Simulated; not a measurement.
# Ba2Cd: stress in a strained cell

Ba2Cd is deformed so: equal xy, yz and zx engineering shear strains of +1 %. What stress and forces result, by LAPW and PAW?

Program: an electronic-structure code. Level of theory: DFT PBEsol, scalar-relativistic. These are calculated values, not measurements.

4 further runs of the same task are left out: 4 that didn't finish. Runs told in other sessions of the task aren't counted.

## Step 1: The system as given

Symmetry: I4/mmm, No. 139, tetragonal system. Conventional cell: a = 4.272 Å, b = 4.272 Å, c = 15.200 Å, α = 90.00°, β = 90.00°, γ = 90.00°. Ba (site symmetry 4mm) has 4 Cd at 3.61 Å and 1 Ba at 3.95 Å in its first shell of neighbours. Cd (site symmetry 4/mmm) has 8 Ba at 3.61 Å in its first shell of neighbours.

Coordinates:

```xyz
3
Lattice="-2.1360 2.1360 7.6000 2.1360 -2.1360 7.6000 2.1360 2.1360 -7.6000" Properties=species:S:1:pos:R:3 pbc="T T T"
Ba    0.0000    0.0000    5.6240
Ba    0.0000    0.0000    9.5760
Cd    0.0000    0.0000    0.0000
```

Atoms are numbered in the order of the input: Ba1, Ba2, Cd3.

## Step 2: The deformed structure

Space group I4/mmm before, C2/m after.

## Step 3: Full-potential LAPW

The input, input.yaml:

```yaml
crystal:
  lattice:
    - [-2.08732, 2.16332, 7.6]
    - [2.16332, -2.08732, 7.6]
    - [2.10868, 2.10868, -7.57864]
  atoms:
    - { symbol: Ba, position: [0.37, 0.37, 0.0] }
    - { symbol: Ba, position: [0.63, 0.63, 0.0] }
    - { symbol: Cd, position: [0.0, 0.0, 0.0] }
kpoints:
  mp_grid: { grid: [14, 14, 14] }
  band_path:
    path:
      - [0.0, 0.0, 0.0]
      - [0.5, 0.5, -0.5]
      - [0.9559791139, 0.0440208861, -0.5]
      - [0.0440208861, -0.0440208861, -0.5]
      - [0.0, 0.0, -0.5]
      - [0.0, 0.0, 0.0]
      - [0.5, -0.5, 0.0]
      - [0.5, 0.0, -0.5]
      - [0.0, 0.0, 0.0]
    npoints: 5
scf:
  occupations: { method: fermi_dirac, width: 0.05 }
hamiltonian:
  xc: pbesol
  pseudopotentials: { kind: all_electron, lapw: { basis_error: 0.0005 } }
output:
  forces: true
  stress: true
  eigenvalues: true
```

Launch:

```sh
$ dft run input.yaml --threads 1 --pin off --max-ram 4096MiB --backend cpu --events-out ev --progress --plain --runs-dir out
```

The program printed:

```text
LAPW: plane waves up to 6.030 Å⁻¹, error target 5.0e-4 eV per atom; small_component_spin mean_spin; Cd in spheres of 1.868 Å, 20 of its electrons in bands, Dirac shells []; Ba in spheres of 1.729 Å, 28 of its electrons in bands, Dirac shells []
Engine: dft
Pseudopotentials: kind: all_electron
Pseudopotential: Ba, LAPW, valence charge 28, Koelling and Harmon's equation, gaussian nucleus
Pseudopotential: Cd, LAPW, valence charge 20, Koelling and Harmon's equation, gaussian nucleus
Functional definition: PBEsol
  exchange = pbesol_x
  correlation = pbesol_c
Crystal: 3 atoms, lattice volume = 138.690 Å³
Basis set: ecut = 138.53887146710184 eV, 491 PW (Γ), FFT grids on a1+a3, a2+a3, a3, exchange–correlation at level 2
Bands: 46, of which v1, the nominal top of the filled ones, is band 38 counted from 1 (37 counted from 0)
Symmetry: 4 space group operations
Space group: C2/m (ITA 12), of the structure as read, at distance tolerance 5.2e-5 Å
k-points: 744 of 2744
Non-local potential: Ba, projectors of the file, none
Non-local potential: Cd, projectors of the file, none
Initial density: superposition of atomic densities (chi_scale 0.1, normalization cell, long waves kept (reshape's long-wave potential 0.09 eV rms))
Initial wavefunctions: plane waves of lowest kinetic energy (no species holds an atomic orbital)
Functional: x = pbesol(κ = 0.804, μ = 0.12345679012345678), c = pbesol(β = 0.046)
iter 1 solved again at ethr=6.56e-4 eV; its pass at ethr=1.00e-1 eV (dr2=4.99e-1 eV) is discarded
SCF iter   1: F=—  HF=-594736.711273 eV  |F-HF|=—  |Δ(HF+E_count)|=         —  Δρ=7.05e-3  dr2=4.99e-1  ethr=6.56e-4  ⟨swp⟩=2.6  Hψ=221695  notcnv=0
preconditioner: auto → Kerker (q_TF=auto, 2.468 Å⁻¹)  [metal: Δε(μ)=0.006 eV  Ē_g=11.001 eV  σ=0.050 eV  W_gap=0.03  n_scr=32 (ndim 8)  ℏωp=16.7 eV  f_vac=0.000  D(μ)=3.01/eV (n_scr^D=20)]
SCF iter   2: F=—  HF=-594736.617490 eV  |F-HF|=—  |Δ(HF+E_count)|=   9.38e-2  Δρ=6.77e-3  dr2=6.74e-1  ethr=6.56e-4  ⟨swp⟩=2.1  Hψ=117647  notcnv=0  defer=9
SCF iter   3: F=—  HF=-594736.560042 eV  |F-HF|=—  |Δ(HF+E_count)|=   5.74e-2  Δρ=5.54e-3  dr2=4.48e-1  ethr=6.56e-4  ⟨swp⟩=2.0  Hψ=99703  notcnv=0  defer=1
iter 4 solved again at ethr=2.48e-6 eV; its pass at ethr=5.89e-4 eV (dr2=1.88e-3 eV) is discarded
SCF iter   4: F=—  HF=-594736.495908 eV  |F-HF|=—  |Δ(HF+E_count)|=   6.41e-2  Δρ=4.97e-4  dr2=1.86e-3  ethr=2.48e-6  ⟨swp⟩=3.0  Hψ=185360  notcnv=0
SCF iter   5: F=—  HF=-594736.497606 eV  |F-HF|=—  |Δ(HF+E_count)|=         —  Δρ=4.33e-4  dr2=1.17e-3  ethr=2.45e-6  ⟨swp⟩=2.9  Hψ=113345  notcnv=0
the basis was enlarged: its passes take 228.5 KiB over the memory plan, 1 of 1 planned eigensolver slots
SCF iter   6: F=—  HF=-594736.495832 eV  |F-HF|=—  |Δ(HF+E_count)|=   1.77e-3  Δρ=1.23e-4  dr2=9.09e-5  ethr=1.54e-6  ⟨swp⟩=2.1  Hψ=112189  notcnv=0
SCF iter   7: F=—  HF=-594736.495814 eV  |F-HF|=—  |Δ(HF+E_count)|=   1.78e-5  Δρ=9.14e-5  dr2=3.98e-5  ethr=1.20e-7  ⟨swp⟩=2.0  Hψ=112088  notcnv=0
SCF iter   8: F=—  HF=-594736.495810 eV  |F-HF|=—  |Δ(HF+E_count)|=   4.10e-6  Δρ=3.46e-5  dr2=1.06e-5  ethr=5.24e-8  ⟨swp⟩=2.9  Hψ=113566  notcnv=0
SCF iter   9: F=—  HF=-594736.495809 eV  |F-HF|=—  |Δ(HF+E_count)|=   1.51e-6  Δρ=1.09e-5  dr2=4.14e-7  ethr=1.40e-8  ⟨swp⟩=2.0  Hψ=112089  notcnv=0
SCF iter  10: F=—  HF=-594736.495809 eV  |F-HF|=—  |Δ(HF+E_count)|=   4.77e-9  Δρ=7.05e-6  dr2=2.47e-7  ethr=5.45e-10  ⟨swp⟩=2.0  Hψ=112089  notcnv=0
SCF iter  11: F=-594736.495809 eV  HF=-594736.495809 eV  |F-HF|=1.34e-8  |Δ(HF+E_count)|=   2.85e-8  Δρ=2.67e-6  dr2=2.56e-8  ethr=3.25e-10  ⟨swp⟩=2.0  Hψ=112093  notcnv=0
SCF 1 converged in 11 iterations: F = -594736.495809 eV  dr2 = 2.56e-8
the search or the solves at the SCF's close seem to have found levels that the self-consistency loop had missed (the run counts 4). By its estimate they hold under 1e-12 electrons; where the run keeps them, the occupations were computed again with them
NSCF: frozen V_eff on 41 k-points
SCF converged after 11 iterations
Free energy (F): -594736.495809 eV
Harris-Foulkes:  -594736.495809 eV  (|F-HF|=1.34e-8)
Internal energy: -594736.468340 eV  (E = F + TS)
E sigma→0 (E₀):  -594736.482074 eV
Entropy (-TS):   -0.027469 eV (-9.156 meV/atom)
Fermi energy:    9.257163 eV
--- Per-component energies (eV) ---
  E_band       = -5001.137976
  E_kinetic    = 630920.856003
  E_xc         = -14747.607988
  E_electrostatic = -1210909.716354  (all electrons and nuclei)
  E_smearing   = -0.027469  (= −TS)
  E_closure    = 0.000000  (closes the sum)
  E_atoms      = -594730.387490  (free atoms, spherical and without spin; not in F)
  Σ components = -594736.495809   (vs F -594736.495809, Δ=0.00e0)
  Basis errors (estimates in eV, not in F): energy 2.0e-4 per atom: plane waves 1.8e-4 (9.9e-5 summed), levels above the bands 3.5e-33, relativity 4.6e-9, radial functions 2.2e-5, core shells 1.4e-10; eigenvalues (radial functions only) 6.3e-7; not estimated: angular momenta, meshes, grids; target (lapw.basis_error) 5.0e-4; muffin-tin radii Cd 1.868 Å, Ba 1.729 Å
--- Forces (eV/Å), atoms counted from 1 ---
  atom   1  Ba     0.01289425     0.01289425     0.00569177
  atom   2  Ba    -0.01289425    -0.01289425    -0.00569177
  atom   3  Cd     0.00000000     0.00000000     0.00000000
  max |Σ_I F_I| component: 0.00e0 eV/Å
--- Stress (GPa, compression-positive) ---
       -0.845014      -0.108032      -0.114072
       -0.108032      -0.845014      -0.114072
       -0.114072      -0.114072      -0.751464
  P = ⅓ Tr σ = -0.8138 GPa (-8.138 kbar)
--- Band table (eV; the first three rows and the last of 744) ---
  k-point 0: bands = ["-228.9651", "-228.9651", "-166.1826", "-166.1826", "-166.1780", "-166.1780", "-166.1776", "-166.1776", "-93.2043", "-75.1085", "-75.1085", "-75.1037", "-75.1037", "-75.1024", "-75.1024", "-75.1020", "-75.1020", "-75.0976", "-75.0976", "-54.2835", "-54.2773", "-54.2723", "-19.3514", "-19.3081", "-4.8505", "-4.3373", "-4.3351", "-4.3324", "-4.3323", "-4.3008", "0.7851", "0.8407", "0.8517", "0.8592", "0.8663", "4.7072", "7.9303", "8.9141", "9.8705", "10.0903", "10.5338", "11.2297", "11.2795", "12.4144", "12.4414", "13.3702"]
  k-point 1: bands = ["-228.9651", "-228.9651", "-166.1826", "-166.1826", "-166.1780", "-166.1780", "-166.1776", "-166.1776", "-93.2043", "-75.1085", "-75.1085", "-75.1037", "-75.1037", "-75.1024", "-75.1024", "-75.1020", "-75.1020", "-75.0976", "-75.0976", "-54.2835", "-54.2773", "-54.2723", "-19.3487", "-19.3061", "-4.8405", "-4.3577", "-4.3550", "-4.3520", "-4.3519", "-4.2966", "0.7941", "0.8435", "0.8494", "0.8581", "0.8611", "4.8100", "8.0724", "8.8247", "9.9518", "10.0497", "10.5565", "11.2363", "11.4153", "12.1685", "12.2784", "13.2430"]
  k-point 2: bands = ["-228.9651", "-228.9651", "-166.1826", "-166.1826", "-166.1780", "-166.1780", "-166.1776", "-166.1776", "-93.2043", "-75.1085", "-75.1085", "-75.1037", "-75.1037", "-75.1024", "-75.1024", "-75.1020", "-75.1020", "-75.0976", "-75.0976", "-54.2835", "-54.2773", "-54.2723", "-19.3411", "-19.3004", "-4.8134", "-4.4244", "-4.4038", "-4.3985", "-4.3977", "-4.2936", "0.8191", "0.8412", "0.8472", "0.8549", "0.8553", "5.0909", "8.4610", "8.6766", "9.8842", "10.1718", "10.6283", "11.3299", "11.3446", "11.7785", "12.0035", "12.8088"]
  k-point 743: bands = ["-228.9651", "-228.9651", "-166.1826", "-166.1826", "-166.1780", "-166.1780", "-166.1776", "-166.1776", "-93.2043", "-75.1085", "-75.1085", "-75.1037", "-75.1037", "-75.1024", "-75.1024", "-75.1020", "-75.1020", "-75.0976", "-75.0976", "-54.2835", "-54.2773", "-54.2723", "-19.3388", "-19.3209", "-4.7038", "-4.4665", "-4.3717", "-4.3669", "-4.3002", "-4.2968", "0.7850", "0.8391", "0.8516", "0.8594", "0.8664", "4.9660", "7.1037", "9.6359", "9.6377", "10.4379", "10.6210", "10.8865", "10.9461", "13.5974", "13.6483", "13.7013"]
```

It took 8.9 min on 1 thread of Arm Neoverse V2, shared host; peak memory 3.4 GiB.

This run gives: pressure -0.81 GPa; no gap; largest force 0.019 eV/Å.

## Step 4: Frozen-core PAW

The input, input.yaml:

```yaml
crystal:
  lattice:
    - [-2.08732, 2.16332, 7.6]
    - [2.16332, -2.08732, 7.6]
    - [2.10868, 2.10868, -7.57864]
  atoms:
    - { symbol: Ba, position: [0.37, 0.37, 0.0] }
    - { symbol: Ba, position: [0.63, 0.63, 0.0] }
    - { symbol: Cd, position: [0.0, 0.0, 0.0] }
kpoints:
  mp_grid: { grid: [14, 14, 14] }
scf:
  occupations: { method: fermi_dirac, width: 0.05 }
hamiltonian:
  xc: pbesol
  pseudopotentials: { kind: paw }
output:
  forces: true
  stress: true
  eigenvalues: true
  efg: { contact_densities: true }
  write_density: true
  write_potential: true
  elf: true
  volumetric_format: npy
```

Launch:

```sh
$ dft run input.yaml --threads 1 --pin off --max-ram 4096MiB --backend cpu --events-out ev --progress --plain --runs-dir out
```

The program printed:

```text
basis.fft_grid_basis auto: the FFT boxes are laid along the combinations [[1, -1, 0], [0, 1, 0], [1, 0, 1]] of the cell's own vectors, 6.011, 8.173 and 4.272 Å long. The dense box has 45×60×30 points. Along the cell's own vectors, as sized, it would have 60×60×60, 2.67 times as many. Of the 4 symmetry operations that the crystal satisfies within crystal.symmetry.tolerance (time reversal apart; of a slab, those that keep its plane) the dense box along the cell's own vectors carries 4, and the one as laid loses 2 of those. basis.fft_grid_basis: typed keeps the cell's own vectors: state it where this run's energies or levels are differenced outside the engine with another run's, or held beside a run that keeps those vectors. Those combinations have planes normal to reciprocal vector 3, as the cell's own vectors have. Each planar average written beside output.write_density, output.write_potential has a row for each plane of the box: 30. The volumetric files lie along those combinations, not along the cell's own vectors: a cube or XSF file states them, and fields.json those of NumPy files.
Cd, Ba: output.efg is read without spin–orbit coupling, which moves field gradients at and beside such atoms by some per cent and up to a factor of two; PAW files take it under magnetization.noncollinear and magnetization.spin_orbit
[... 1 set-up line as earlier in the session ...]
Pseudopotentials: kind: paw
Pseudopotential: Ba, paw, valence charge 10, recommended cutoff 420 eV (normal)
Pseudopotential: Cd, paw, valence charge 20, recommended cutoff 420 eV (normal)
[... 3 set-up lines as earlier in the session ...]
Crystal: 3 atoms, lattice volume = 138.690 Å³
Basis set: ecut = 420 eV, 2691 PW (Γ), FFT grids on a1−a2, a2, a1+a3, exchange–correlation on 90×120×60 points (8 copies of the dense FFT grid, shifted against one another)
Bands: 24, of which v1, the nominal top of the filled ones, is band 20 counted from 1 (19 counted from 0)
[... 2 set-up lines as earlier in the session ...]
k-points: 744 of 2744
Non-local potential: Ba, projectors of the file, l = 0: 3, l = 1: 2, l = 2: 2, l = 3: 2
Non-local potential: Cd, projectors of the file, l = 0: 3, l = 1: 2, l = 2: 2, l = 3: 1
PAW form: soft (Blöchl's): semilocal exchange-correlation on the pseudo side does not see the compensation charge
PAW frozen core: Ba, regenerated for the run's functional, and the local potential with it (the file was generated under x = pbe(κ = 0.804, μ = 0.2195149727645171), c = pbe(β = 0.06672455060314922))
PAW frozen core: Cd, regenerated for the run's functional, and the local potential with it (the file was generated under x = pbe(κ = 0.804, μ = 0.2195149727645171), c = pbe(β = 0.06672455060314922))
PAW one-centre angular grid: Ba, 194 points (default); XC on 64 Gauss nodes
PAW one-centre angular grid: Cd, 590 points (default); XC on 64 Gauss nodes
Initial density: superposition of atomic densities (neutral atoms: chi_scale 0, normalization atom), corrected by the library's trained network
Initial wavefunctions: pseudopotential atomic-orbital guess
[... 1 set-up line as earlier in the session ...]
SCF iter   1: F=—  HF=-19909.952468 eV  |F-HF|=—  |Δ(HF+E_count)|=         —  Δρ=2.38e-3  dr2=7.54e-3  ethr=1.77e-3  ⟨swp⟩=7.0  Hψ=92637  notcnv=0
preconditioner: auto → Kerker (q_TF=auto, 2.218 Å⁻¹)  [metal: Δε(μ)=0.001 eV  Ē_g=10.256 eV  σ=0.050 eV  W_gap=0.01  n_scr=24 (ndim 8)  ℏωp=16.7 eV  f_vac=0.000  D(μ)=3.47/eV (n_scr^D=24)]
SCF iter   2: F=—  HF=-19909.951562 eV  |F-HF|=—  |Δ(HF+E_count)|=   9.06e-4  Δρ=9.18e-4  dr2=1.83e-3  ethr=1.88e-5  ⟨swp⟩=2.1  Hψ=38297  notcnv=0
SCF iter   3: F=—  HF=-19909.951416 eV  |F-HF|=—  |Δ(HF+E_count)|=   1.46e-4  Δρ=3.77e-4  dr2=5.42e-4  ethr=4.57e-6  ⟨swp⟩=1.6  Hψ=18706  notcnv=0
SCF iter   4: F=—  HF=-19909.951355 eV  |F-HF|=—  |Δ(HF+E_count)|=   6.08e-5  Δρ=9.83e-5  dr2=2.71e-5  ethr=1.36e-6  ⟨swp⟩=2.6  Hψ=31765  notcnv=0
SCF iter   5: F=—  HF=-19909.951438 eV  |F-HF|=—  |Δ(HF+E_count)|=   8.32e-5  Δρ=2.95e-5  dr2=8.90e-7  ethr=6.77e-8  ⟨swp⟩=2.0  Hψ=31556  notcnv=0
SCF iter   6: F=-19909.951438 eV  HF=-19909.951438 eV  |F-HF|=2.09e-8  |Δ(HF+E_count)|=   3.99e-9  Δρ=5.79e-6  dr2=7.14e-8  ethr=2.50e-10  ⟨swp⟩=13.0  Hψ=175383  notcnv=0
SCF 1 converged in 6 iterations: F = -19909.951438 eV  dr2 = 7.14e-8
  Residual-converged pass: ⟨swp⟩=1.1  Hψ=20884  notcnv=0  max |occ|·‖R‖ = 7.1e-9 eV (tolerance 1.0e-8 eV)  dr2=7.14e-8  dr2_onsite=3.21e-9  max |Δocc| = 1.5e-10
SCF converged after 6 iterations
Free energy (F): -19909.951438 eV
Harris-Foulkes:  -19909.951438 eV  (|F-HF|=2.09e-8)
Internal energy: -19909.923967 eV  (E = F + TS)
E sigma→0 (E₀):  -19909.937703 eV
Entropy (-TS):   -0.027470 eV (-9.157 meV/atom)
Fermi energy:    7.407226 eV
--- Per-component energies (eV) ---
  E_band       = -663.094373
  E_kinetic    = 839.414389
  E_local      = -5665.543606  (includes V_loc(G=0)·N_el)
  E_nonlocal   = 151.064993
  E_hartree    = 2556.227935
  E_xc         = -506.958126
  E_vxc        = -489.343749  (∫ρ·V_xc dr)
  E_paw        = -14293.070418  (= ΣΔE_a)
  E_vpaw       = -611.126498  (= ΣTr[D̂ρ^β])
  E_aug_tail   = 0.000008  (compensation charges beyond the density's cutoff)
  E_ewald      = -2991.703969
  E_core_change = 0.644826  (= ΣΔE_core)
  E_smearing   = -0.027470  (= −TS)
  E_closure    = 0.000000  (closes the sum)
  Σ components = -19909.951438   (vs F -19909.951438, Δ=0.00e0)
--- Forces (eV/Å), atoms counted from 1 ---
  atom   1  Ba     0.01290863     0.01290863     0.00546760
  atom   2  Ba    -0.01290863    -0.01290863    -0.00546760
  atom   3  Cd     0.00000000    -0.00000000     0.00000000
  max |Σ_I F_I| component: 8.67e-19 eV/Å
--- Stress (GPa, compression-positive) ---
       -0.845675      -0.108104      -0.114127
       -0.108104      -0.845675      -0.114127
       -0.114127      -0.114127      -0.751465
  P = ⅓ Tr σ = -0.8143 GPa (-8.143 kbar)
--- PAW observables at the nuclei: V_zz in 10²¹ V/m², potentials from the cell's mean, atoms counted from 1 ---
  atom   1  Ba V_zz =    +1.376540   η = 0.1988   by run symmetry: allowed
            electrostatic potential = -9620.647765 V   contact ρ = 2062673.351228 e/Å³
  atom   2  Ba V_zz =    +1.376540   η = 0.1988   by run symmetry: allowed
            electrostatic potential = -9620.647765 V   contact ρ = 2062673.351228 e/Å³
  atom   3  Cd V_zz =    +1.688827   η = 0.2152   by run symmetry: allowed
            electrostatic potential = -7704.171489 V   contact ρ = 1034460.714891 e/Å³
--- Band table (eV; the first three rows and the last of 744) ---
  k-point 0: bands = ["-95.0592", "-56.1373", "-56.1309", "-56.1256", "-21.2020", "-21.1586", "-6.7006", "-6.1871", "-6.1849", "-6.1822", "-6.1822", "-6.1510", "-1.0643", "-1.0088", "-0.9976", "-0.9903", "-0.9830", "2.8570", "6.0802", "7.0643", "8.0206", "8.2404", "8.6838", "9.3801"]
  k-point 1: bands = ["-95.0592", "-56.1373", "-56.1309", "-56.1256", "-21.1992", "-21.1566", "-6.6906", "-6.2075", "-6.2048", "-6.2019", "-6.2017", "-6.1467", "-1.0552", "-1.0060", "-1.0000", "-0.9914", "-0.9882", "2.9598", "6.2223", "6.9748", "8.1020", "8.1997", "8.7066", "9.3867"]
  k-point 2: bands = ["-95.0592", "-56.1373", "-56.1309", "-56.1256", "-21.1916", "-21.1509", "-6.6635", "-6.2743", "-6.2536", "-6.2484", "-6.2475", "-6.1437", "-1.0302", "-1.0082", "-1.0021", "-0.9945", "-0.9942", "3.2407", "6.6110", "6.8268", "8.0343", "8.3220", "8.7784", "9.4800"]
  k-point 743: bands = ["-95.0592", "-56.1373", "-56.1309", "-56.1256", "-21.1894", "-21.1714", "-6.5539", "-6.3167", "-6.2215", "-6.2168", "-6.1500", "-6.1467", "-1.0643", "-1.0104", "-0.9977", "-0.9901", "-0.9829", "3.1157", "5.2539", "7.7860", "7.7877", "8.5881", "8.7709", "9.0368"]
```

It took 2.8 min on 1 thread of Arm Neoverse V2, shared host; peak memory 1.8 GiB.

This run gives: pressure -0.81 GPa; no gap; largest force 0.019 eV/Å; Vzz Ba1 1.38 (η = 0.20), Cd3 1.69 (η = 0.22) (10²¹ V/m²).

The fields are shown in the conventional cell of this run's space group, carried over from its grid by interpolation.

Density in a lattice plane of the grid's cell (edges 6.07 and 8.14 Å, at 0.000 of the third edge), which holds Ba and Cd.

Values in e/Å³, 12 rows by 8 columns:
```
 4.25  0.29  0.08  0.16  0.19  0.08  0.14  1.71
 0.16  0.09  0.33  1.34  1.08  0.15  0.09  0.19
 0.05  0.11  1.30  0.26  1.31  0.11  0.05  0.06
 0.04  0.17  1.33  1.38  0.46  0.05  0.04  0.04
 0.03  0.09  0.34  0.27  0.06  0.03  0.03  0.03
 0.03  0.04  0.04  0.04  0.03  0.04  0.04  0.04
 0.03  0.03  0.03  0.03  0.06  0.27  0.34  0.09
 0.04  0.04  0.04  0.05  0.46  1.38  1.33  0.17
 0.05  0.06  0.05  0.11  1.31  0.26  1.30  0.11
 0.16  0.19  0.09  0.15  1.08  1.34  0.33  0.09
 4.25  1.71  0.14  0.08  0.19  0.16  0.08  0.29
26.59  2.38  0.12  0.05  0.04  0.05  0.12  2.38
```
Columns run along the first of these edges and rows up along the second, over one cell in 8 and 12 even steps from the bottom left corner. Atoms in the plane (fractional): Ba at (0.37, 0.74), Ba at (0.63, 0.26), Cd at (0.00, 0.00).

ELF in the same plane.

Ten even steps from '0' (0.01) to '9' (0.92):
```
753232000000132346
322211356631122234
222126899972123222
321279746983123333
311597003983124444
212796127961135554
213799899621256654
101478874112455554
210122210122222233
211000011211000011
233222222101222101
145555421147887410
245665212699899731
245553116972169721
344442138930079511
333332138964797212
222232127999862122
343222113665311222
764323100000023235
974223200000232247
```
Columns run along the first of these edges and rows up along the second, over one cell in 18 and 20 even steps from the bottom left corner. Atoms in the plane (fractional): Ba at (0.37, 0.74), Ba at (0.63, 0.26), Cd at (0.00, 0.00).

Both are smooth fields of the valence electrons: close to the nuclei they are not physical.

The highest ELF values outside the cores: 0.60 between the atoms, 2.7 Å from Cd.

## Step 5: Stress and forces compared

Stress (GPa, compression positive):

```tsv
method	xx	yy	zz	yz	xz	xy
LAPW	-0.85	-0.85	-0.75	-0.11	-0.11	-0.11
PAW	-0.85	-0.85	-0.75	-0.11	-0.11	-0.11
```

Forces (eV/Å):

```tsv
atom	LAPW x	LAPW y	LAPW z	PAW x	PAW y	PAW z
Ba1	0.013	0.013	0.006	0.013	0.013	0.005
Ba2	-0.013	-0.013	-0.006	-0.013	-0.013	-0.005
Cd3	0.000	0.000	0.000	0.000	0.000	0.000
```

```
method  pressure (GPa)  largest force (eV/Å)  Vzz Ba1 (10²¹ V/m²)  Vzz Cd3 (10²¹ V/m²)  SCF cycles, by the record's count
  LAPW           -0.81                 0.019                    –                    –                                 11
   PAW           -0.81                 0.019                 1.38                 1.69                                  6
```

## Step 6: Summary of results

```
                                 quantity                      value
                                 pressure  LAPW -0.81, PAW -0.81 GPa
largest shear or deviatoric stress (LAPW)                   0.11 GPa
```

What this shows: The largest part of the stress beyond the pressure is 0.11 GPa in size; the atoms are carried along and not relaxed. No run of the undeformed cell stands beside it, so pressure and stress hold what the given cell had before the change, as far as its symmetry allows. PAW: stress within 0.01 GPa of LAPW. Spin-orbit coupling is left out, though the cell holds Ba; in elements this heavy it can shift bands and gaps by tenths of an eV.
